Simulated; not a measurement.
Program: an electronic-structure code.

The input (input.yaml):

```yaml
crystal:
  lattice:
    - [6.565, 0.0, 0.0]
    - [0.0, 6.565, 0.0]
    - [0.0, 0.0, 5.9583]
  atoms:
    - { symbol: Zr, position: [-0.00877416, 0.50453279, 0.23044903] }
    - { symbol: Zr, position: [0.0276496, 0.02120407, 0.02966886] }
    - { symbol: Si, position: [0.03550161, 0.01694908, 0.50277441] }
    - { symbol: Si, position: [0.51113594, -0.00704065, 0.25312122] }
    - { symbol: O, position: [0.45168668, 0.31537171, 0.83162628] }
    - { symbol: O, position: [0.69985247, 0.0316521, 0.08521155] }
    - { symbol: O, position: [0.0666569, 0.1919561, 0.3139308] }
    - { symbol: O, position: [0.3445086, -0.02780545, 0.06008432] }
    - { symbol: O, position: [0.4855225, 0.15582211, 0.4480568] }
    - { symbol: O, position: [0.20652457, -0.03169977, 0.67166238] }
    - { symbol: O, position: [0.51538788, 0.79020482, 0.41459294] }
    - { symbol: O, position: [0.33065725, 0.51736398, 0.21324946] }
    - { symbol: Zr, position: [0.53138656, -0.00303223, 0.76199705] }
    - { symbol: Zr, position: [0.45710547, 0.48786914, 0.53268185] }
    - { symbol: Si, position: [0.47820026, 0.50296189, 0.00484753] }
    - { symbol: Si, position: [-0.08759143, 0.40634059, 0.69942003] }
    - { symbol: O, position: [-0.03242702, 0.81378799, 0.33014341] }
    - { symbol: O, position: [0.11204314, 0.46012923, 0.56025219] }
    - { symbol: O, position: [0.45831137, 0.67477393, 0.80387305] }
    - { symbol: O, position: [0.75924385, 0.42815593, 0.4460913] }
    - { symbol: O, position: [0.03683046, 0.71186422, 0.93490931] }
    - { symbol: O, position: [0.70609071, 0.57241301, 0.08244893] }
    - { symbol: O, position: [0.00536288, 0.32325709, 0.95685238] }
    - { symbol: O, position: [0.85974219, 0.13166286, 0.66845501] }
    - { symbol: Si, position: [0.7978839, 0.7090169, 0.83021554] }
basis:
  ecutwfc: 420.0
kpoints:
  mp_grid: { grid: [2, 2, 2] }
hamiltonian:
  xc: lda
  pseudopotentials: { kind: paw, paw: { folder: soft_1 } }
scf:
  occupations: { method: fermi_dirac, width: 0.05 }
  lower_state_search: "off"
  max_iter: 3
md:
  timestep: 1
  n_steps: 25
  ensemble: nvt_langevin
  temperature: 1680.0
  initial_velocities: maxwell_boltzmann
  seed: 95035
  friction: 0.02
```

Command:

```bash
$ dft run input.yaml --threads 2 --pin off --max-ram 5120MiB --backend cpu --events-out ev --progress --plain --runs-dir out
```

Problem. What does the program answer?

Solution. The calculation stopped without meeting its thresholds.

```
[...]
Error: did not converge after 3 iterations: dr2 = 2.50e-1 (threshold 2.50e-8), under the density mixer `msr1`, which `scf.mixing.algorithm: auto` chose by the deck's other keys (type `scf.mixing.algorithm: msr1` to keep it); raise `scf.max_iter`, which need not help a stalled SCF, or adjust the mixing (`scf.mixing`) or, under a smearing, its width (`scf.occupations.width`, in either direction: another width is another result); the deck sets no `scf.convergence.dr2_threshold`, so that threshold …
```

Cost: the run behind this (25 atoms in its input, 3 SCF iterations) lasted 3.8 s of wall time on 2 threads of Intel Xeon Platinum 8259CL (Skylake/Cascade Lake), with a peak memory of 0.66 GiB. The host was shared, so the time is rough. The program was a development build.
